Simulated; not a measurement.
**C₂H₅ClMg: a spread of methods and bases**

Aim: run C₂H₅ClMg under a spread of inputs, and see what each costs and gives.

Program: an electronic-structure code, Gaussian basis. Level of theory: the settings change from run to run. These are calculated values, not measurements.

### Step 1. The relaxed structure

The geometry comes from an earlier relaxation with PBE0-D4 in a triple-zeta def2 set; it is a stationary point, not always the lowest conformer.

SMILES `C[CH2][Mg][Cl]`, 9 atoms, charge 0, spin multiplicity 1.

Atoms are counted from 1 here; the program's logs count them from 0.

Bond lengths: C1–C2 1.530 Å, C1–H5 1.094 Å, C1–H6 1.096 Å, C1–H7 1.094 Å, C2–Mg3 2.085 Å, C2–H8 1.097 Å, C2–H9 1.097 Å, Mg3–Cl4 2.195 Å. Angles: C2–C1–H5 112.1°, C2–C1–H6 112.2°, C2–C1–H7 112.1°, H5–C1–H6 106.7°, H5–C1–H7 106.7°, H6–C1–H7 106.7°, C1–C2–Mg3 116.3°, C1–C2–H8 109.9°, C1–C2–H9 109.9°, Mg3–C2–H8 107.5°, Mg3–C2–H9 107.6°, H8–C2–H9 105.1°, C2–Mg3–Cl4 179.8°.

Geometry (Å):

| atom | x (Å) | y (Å) | z (Å) |
| --- | --- | --- | --- |
| C1 | -0.56049 | 1.03383 | 0.28916 |
| C2 | 0.20464 | -0.25887 | 0.57831 |
| Mg3 | 0.72479 | -1.41535 | -1.07729 |
| Cl4 | 1.27164 | -2.62785 | -2.82386 |
| H5 | -1.51108 | 0.84513 | -0.21840 |
| H6 | -0.79785 | 1.58785 | 1.20489 |
| H7 | 0.00822 | 1.71494 | -0.35078 |
| H8 | 1.12766 | -0.03153 | 1.12539 |
| H9 | -0.37902 | -0.89424 | 1.25546 |

### Step 2. SPW92/def2-mTZVP

in.yaml reads:

```yaml
crystal:
  periodic: [false, false, false]
  atoms:
    - {symbol: C, position_ang: [-0.560490, 1.033830, 0.289158]}
    - {symbol: C, position_ang: [0.204645, -0.258870, 0.578314]}
    - {symbol: Mg, position_ang: [0.724786, -1.415349, -1.077286]}
    - {symbol: Cl, position_ang: [1.271639, -2.627851, -2.823857]}
    - {symbol: H, position_ang: [-1.511082, 0.845127, -0.218395]}
    - {symbol: H, position_ang: [-0.797855, 1.587848, 1.204889]}
    - {symbol: H, position_ang: [0.008218, 1.714941, -0.350776]}
    - {symbol: H, position_ang: [1.127664, -0.031534, 1.125393]}
    - {symbol: H, position_ang: [-0.379024, -0.894241, 1.255462]}
basis:
  gaussian: {orbitals: def2-mTZVP}
hamiltonian: {xc: {name: SPW92}}
```

On the command line:

```bash
$ dft run in.yaml --threads 4 --pin off --events-out ev --progress --plain --max-ram 10444MiB
```

The log of the run:

```text
Functional definition: SPW92
  name "SPW92"
  cite "Dirac, Proc. Camb. Phil. Soc. 26, 376 (1930) doi:10.1017/S0305004100016108"
  cite "Slater, Phys. Rev. 81, 385 (1951) doi:10.1103/PhysRev.81.385"
  cite "Perdew & Wang, Phys. Rev. B 45, 13244 (1992) doi:10.1103/PhysRevB.45.13244"
  exchange = slater_x
  correlation = pw_c
1002 factors; their error is unknown
mean field evaluation 1: about -20021.1801 eV, gradient 8.2e1 eV
mean field evaluation 2: about -19964.4459 eV, gradient 1.5e2 eV
mean field evaluation 4: about -20037.1971 eV, gradient 1.8e1 eV
mean field evaluation 8: about -20037.9843 eV, gradient 2.3e-1 eV
mean field evaluation 16: about -20037.9201 eV, gradient 1.7e-4 eV
mean field -20037.92009743 eV, -736.3799813905 hartree, gradient 2.6e-5 eV, S^2 0.000000; 0 other end points of the search recorded, 0 dependent functions left out
reference -20037.92014187 eV, -736.3799830238 hartree; 23, 23 occupied and 66, 66 virtual orbitals, 1002 factors
Total energy: -20037.92014187 eV, -736.3799830238 hartree
```

Wall time 0.4 s (4 threads of Arm Neoverse V2, shared host).

### Step 3. CAM-B3LYP/def2-TZVP

This run has multiplicity 3, relativity set to scalar.

in.yaml: that of step 2 with these lines changed.

```diff
@@ -13,3 +13,4 @@
 basis:
-  gaussian: {orbitals: def2-mTZVP}
-hamiltonian: {xc: {name: SPW92}}
+  gaussian: {orbitals: def2-TZVP}
+magnetization: {spin_polarized: true, initial_magnetization: 2}
+hamiltonian: {xc: {name: CAM-B3LYP}, pseudopotentials: {relativity: scalar}}
```

Launched as before.

The log of the run:

```text
Functional definition: CAM-B3LYP
  name "CAM-B3LYP"
  cite "Yanai, Tew & Handy, Chem. Phys. Lett. 393, 51 (2004) doi:10.1016/j.cplett.2004.06.011"
  cite "Iikura, Tsuneda, Yanai & Hirao, J. Chem. Phys. 115, 3540 (2001) doi:10.1063/1.1383587"
  cite "Becke, Phys. Rev. A 38, 3098 (1988) doi:10.1103/PhysRevA.38.3098"
  cite "Lee, Yang & Parr, Phys. Rev. B 37, 785 (1988) doi:10.1103/PhysRevB.37.785"
  cite "Vosko, Wilk & Nusair, Can. J. Phys. 58, 1200 (1980) doi:10.1139/p80-159"
  parameter alpha = 0.19
  parameter beta = 0.46
  parameter omega = 0.33/bohr
  parameter ac = 0.81
  # Exact exchange under (alpha + beta erf(omega r))/r, Becke's under what is left of 1/r.
  exchange = (1 - alpha - beta)*b88_x + beta*b88_x_sr(omega) + alpha*exact_x + beta*exact_x_lr(omega)
  correlation = (1 - ac)*vwn5_c + ac*lyp_c
1131 factors; their error is unknown
320 factors; integrals over basis functions are off by at most 1.9e-5 eV
mean field evaluation 1: about -20151.3530 eV, gradient 4.3e1 eV
mean field evaluation 2: about -20136.6494 eV, gradient 6.5e1 eV
mean field evaluation 4: about -20162.8451 eV, gradient 3.3e0 eV
mean field evaluation 8: about -20163.0269 eV, gradient 2.5e-1 eV
mean field evaluation 16: about -20163.0591 eV, gradient 3.9e-3 eV
mean field evaluation 32: about -20162.2039 eV, gradient 4.3e0 eV
mean field -20163.05912805 eV, -740.9787559436 hartree, gradient 3.4e-5 eV, S^2 2.003954; 4 other end points of the search recorded, 0 dependent functions left out
reference -20163.05926628 eV, -740.9787610233 hartree; 24, 22 occupied and 137, 139 virtual orbitals, 1131 factors
Total energy: -20163.05926628 eV, -740.9787610233 hartree
Relativity: scalar
```

Wall time 4.3 s (4 threads of Arm Neoverse V2, shared host); peak memory 0.54 GiB.

⟨S²⟩ 2.004.

### Step 4. PBE-QIDH/def2-TZVPD

This run has a grid of angular degree 11.

in.yaml: that of step 3 with these lines changed.

```diff
@@ -13,4 +13,4 @@
 basis:
-  gaussian: {orbitals: def2-TZVP}
-magnetization: {spin_polarized: true, initial_magnetization: 2}
-hamiltonian: {xc: {name: CAM-B3LYP}, pseudopotentials: {relativity: scalar}}
+  gaussian: {orbitals: def2-TZVPD, final_grid: {core_spheres: 5, valence_spheres: 4, degree: 11}}
+hamiltonian: {xc: {name: PBE-QIDH}}
+output: {forces: true}
```

The command is unchanged.

The log of the run:

```text
Functional definition: PBE-QIDH
  name "PBE-QIDH"
  cite "Brémond, Sancho-García, Pérez-Jiménez & Adamo, J. Chem. Phys. 141, 031101 (2014) doi:10.1063/1.4890314"
  cite "Perdew, Burke & Ernzerhof, Phys. Rev. Lett. 77, 3865 (1996) doi:10.1103/PhysRevLett.77.3865"
  parameter a = 3^(-1/3)
  parameter c = 1/3
  exchange = (1 - a)*pbe_x + a*exact_x
  correlation = (1 - c)*pbe_c + c*(mp2_os + mp2_ss)
1421 factors; integrals over basis functions are off by at most 7.9e-4 eV
mean field evaluation 1: about -20100.6963 eV, gradient 4.2e1 eV
mean field evaluation 2: about -20100.7416 eV, gradient 4.2e1 eV
mean field evaluation 4: about -20105.0584 eV, gradient 2.8e0 eV
mean field evaluation 8: about -20105.0843 eV, gradient 1.7e-1 eV
mean field evaluation 16: about -20105.0844 eV, gradient 5.1e-5 eV
mean field -20105.08443183 eV, -738.8482251539 hartree, gradient 4.2e-6 eV, S^2 0.000000; 0 other end points of the search recorded, 0 dependent functions left out
8 core orbitals not correlated: weight in the atoms' cores, before any rotation towards them, 1.000 or more for the frozen orbitals, at most 0.000 for the correlated occupied ones
reference -20105.08445015 eV, -738.8482258274 hartree; 15, 15 occupied and 177, 177 virtual orbitals, 1421 factors
second order -22.20626457 eV of doubles, -0.00000000 eV of singles
the calculation of the forces begins
Total energy: -20112.48653834 eV, -739.1202475510 hartree
Atom 0 at    -0.560490     1.033830     0.289158 Å, force    -0.033700     0.065759     0.060467 eV/Å
Atom 1 at     0.204645    -0.258870     0.578314 Å, force     0.002170    -0.005508    -0.020504 eV/Å
Atom 2 at     0.724786    -1.415349    -1.077286 Å, force    -0.009199     0.018997     0.010029 eV/Å
Atom 3 at     1.271639    -2.627851    -2.823857 Å, force    -0.006128     0.018598     0.061402 eV/Å
Atom 4 at    -1.511082     0.845127    -0.218395 Å, force     0.113986     0.013689     0.064498 eV/Å
Atom 5 at    -0.797855     1.587848     1.204889 Å, force     0.042176    -0.093083    -0.129434 eV/Å
Atom 6 at     0.008218     1.714941    -0.350776 Å, force    -0.059633    -0.085534     0.080216 eV/Å
Atom 7 at     1.127664    -0.031534     1.125393 Å, force    -0.093643    -0.005640    -0.057314 eV/Å
Atom 8 at    -0.379024    -0.894241     1.255462 Å, force     0.043972     0.072722    -0.069360 eV/Å
Dipole moment:    -0.109562     0.249303     0.400421 e Å
```

Run time: 5.5 s. Hardware: 4 threads of Arm Neoverse V2, shared host; peak memory 0.64 GiB.

Largest force 0.165 eV/Å, dipole 2.33 D.

### Step 5. BLYP/6-31G*

Set apart from the defaults: atoms shaken by 0.03 Å, density fitting with def2-universal-jkfit, relativity set to scalar.

in.yaml reads:

```yaml
crystal:
  periodic: [false, false, false]
  atoms:
    - {symbol: C, position_ang: [-0.515643, 1.039602, 0.336578]}
    - {symbol: C, position_ang: [0.164776, -0.235212, 0.563613]}
    - {symbol: Mg, position_ang: [0.736173, -1.469301, -1.109985]}
    - {symbol: Cl, position_ang: [1.292289, -2.602778, -2.838940]}
    - {symbol: H, position_ang: [-1.551970, 0.819648, -0.238960]}
    - {symbol: H, position_ang: [-0.812464, 1.575327, 1.240013]}
    - {symbol: H, position_ang: [0.056715, 1.716861, -0.321410]}
    - {symbol: H, position_ang: [1.170070, -0.050895, 1.191352]}
    - {symbol: H, position_ang: [-0.340365, -0.902695, 1.205615]}
basis:
  gaussian: {orbitals: "6-31G*", fitting: {mean_field: def2-universal-jkfit}}
hamiltonian: {xc: {name: BLYP}, pseudopotentials: {relativity: scalar}}
```

The command is unchanged.

The log of the run:

```text
Functional definition: BLYP
  name "BLYP"
  cite "Becke, Phys. Rev. A 38, 3098 (1988) doi:10.1103/PhysRevA.38.3098"
  cite "Lee, Yang & Parr, Phys. Rev. B 37, 785 (1988) doi:10.1103/PhysRevB.37.785"
  parameter beta = 0.0042
  parameter a = 0.04918
  parameter b = 0.132
  parameter c = 0.2533
  parameter d = 0.349
  exchange = b88_x(beta = beta)
  correlation = lyp_c(a = a, b = b, c = c, d = d)
480 factors; integrals over basis functions are off by at most 2.0e-1 eV
mean field evaluation 1: about -20151.4479 eV, gradient 6.8e1 eV
mean field evaluation 2: about -20094.5123 eV, gradient 1.4e2 eV
mean field evaluation 4: about -20163.2584 eV, gradient 1.6e1 eV
mean field evaluation 8: about -20164.0329 eV, gradient 2.4e-1 eV
mean field -20164.03309144 eV, -741.0145484377 hartree, gradient 5.3e-5 eV, S^2 0.000000; 0 other end points of the search recorded, 0 dependent functions left out
reference -20164.03346138 eV, -741.0145620328 hartree; 23, 23 occupied and 55, 55 virtual orbitals, 480 factors
Total energy: -20164.03346138 eV, -741.0145620328 hartree
Relativity: scalar
```

Run time: 0.5 s. Hardware: 4 threads of Arm Neoverse V2, shared host.

### Step 6. B2PLYP/6-31++G**

This run has charge +1, multiplicity 2, a point charge of 1.00 e beside it, high accuracy.

in.yaml reads:

```yaml
crystal:
  periodic: [false, false, false]
  atoms:
    - {symbol: C, position_ang: [-0.560490, 1.033830, 0.289158]}
    - {symbol: C, position_ang: [0.204645, -0.258870, 0.578314]}
    - {symbol: Mg, position_ang: [0.724786, -1.415349, -1.077286]}
    - {symbol: Cl, position_ang: [1.271639, -2.627851, -2.823857]}
    - {symbol: H, position_ang: [-1.511082, 0.845127, -0.218395]}
    - {symbol: H, position_ang: [-0.797855, 1.587848, 1.204889]}
    - {symbol: H, position_ang: [0.008218, 1.714941, -0.350776]}
    - {symbol: H, position_ang: [1.127664, -0.031534, 1.125393]}
    - {symbol: H, position_ang: [-0.379024, -0.894241, 1.255462]}
basis:
  gaussian: {orbitals: "6-31++G**", point_charges: [{charge: 1.00, position_ang: [4.339, -0.463, -0.574]}]}
total_charge: 1
magnetization: {spin_polarized: true, initial_magnetization: 1}
hamiltonian: {xc: {name: B2PLYP}}
accuracy: high
output: {forces: true}
```

Launched as before.

The log of the run:

```text
Functional definition: B2PLYP
  name "B2PLYP"
  cite "Grimme, J. Chem. Phys. 124, 034108 (2006) doi:10.1063/1.2148954"
  cite "Becke, Phys. Rev. A 38, 3098 (1988) doi:10.1103/PhysRevA.38.3098"
  cite "Lee, Yang & Parr, Phys. Rev. B 37, 785 (1988) doi:10.1103/PhysRevB.37.785"
  parameter a = 0.53
  parameter c = 0.27
  exchange = (1 - a)*b88_x + a*exact_x
  correlation = (1 - c)*lyp_c + c*(mp2_os + mp2_ss)
2352 factors; integrals over basis functions are off by at most 8.6e-9 eV
mean field evaluation 1: about -20082.1933 eV, gradient 5.1e1 eV
mean field evaluation 2: about -20082.2531 eV, gradient 5.1e1 eV
mean field evaluation 4: about -20094.1770 eV, gradient 1.5e1 eV
mean field evaluation 8: about -20097.5765 eV, gradient 3.9e0 eV
mean field evaluation 16: about -20097.7543 eV, gradient 4.0e-3 eV
mean field evaluation 32: about -20097.7543 eV, gradient 5.4e-8 eV
mean field evaluation 64: about -20097.7421 eV, gradient 2.2e-1 eV
mean field -20097.75432577 eV, -738.5788487248 hartree, gradient 5.4e-8 eV, S^2 0.756866; 2 other end points of the search recorded, 0 dependent functions left out
8 core orbitals not correlated: weight in the atoms' cores, before any rotation towards them, 1.000 or more for the frozen orbitals, at most 0.000 for the correlated occupied ones
reference -20097.75436288 eV, -738.5788500886 hartree; 15, 14 occupied and 91, 92 virtual orbitals, 2352 factors
second order -14.65527271 eV of doubles, -0.00000000 eV of singles
the calculation of the forces begins
Total energy: -20101.71128651 eV, -738.7242643500 hartree
Atom 0 at    -0.560490     1.033830     0.289158 Å, force     0.518137    -1.104376    -2.192684 eV/Å
Atom 1 at     0.204645    -0.258870     0.578314 Å, force    -1.453593     3.119368     3.494243 eV/Å
Atom 2 at     0.724786    -1.415349    -1.077286 Å, force    -0.666554    -1.344726    -1.559776 eV/Å
Atom 3 at     1.271639    -2.627851    -2.823857 Å, force     0.217564     0.518895     0.638056 eV/Å
Atom 4 at    -1.511082     0.845127    -0.218395 Å, force    -0.148900     0.013659     0.268219 eV/Å
Atom 5 at    -0.797855     1.587848     1.204889 Å, force     0.103744    -0.156320     0.619951 eV/Å
Atom 6 at     0.008218     1.714941    -0.350776 Å, force     0.049698     0.183161     0.224711 eV/Å
Atom 7 at     1.127664    -0.031534     1.125393 Å, force     0.699423    -0.329570    -0.658023 eV/Å
Atom 8 at    -0.379024    -0.894241     1.255462 Å, force    -0.122742    -0.922539    -0.712562 eV/Å
Dipole moment:    -0.722091     0.887801     1.318493 e Å
```

Wall time 24 s (4 threads of Arm Neoverse V2, shared host); peak memory 0.96 GiB.

Largest force 4.904 eV/Å, ⟨S²⟩ 0.757.

(Continued in part 2 of 2.)
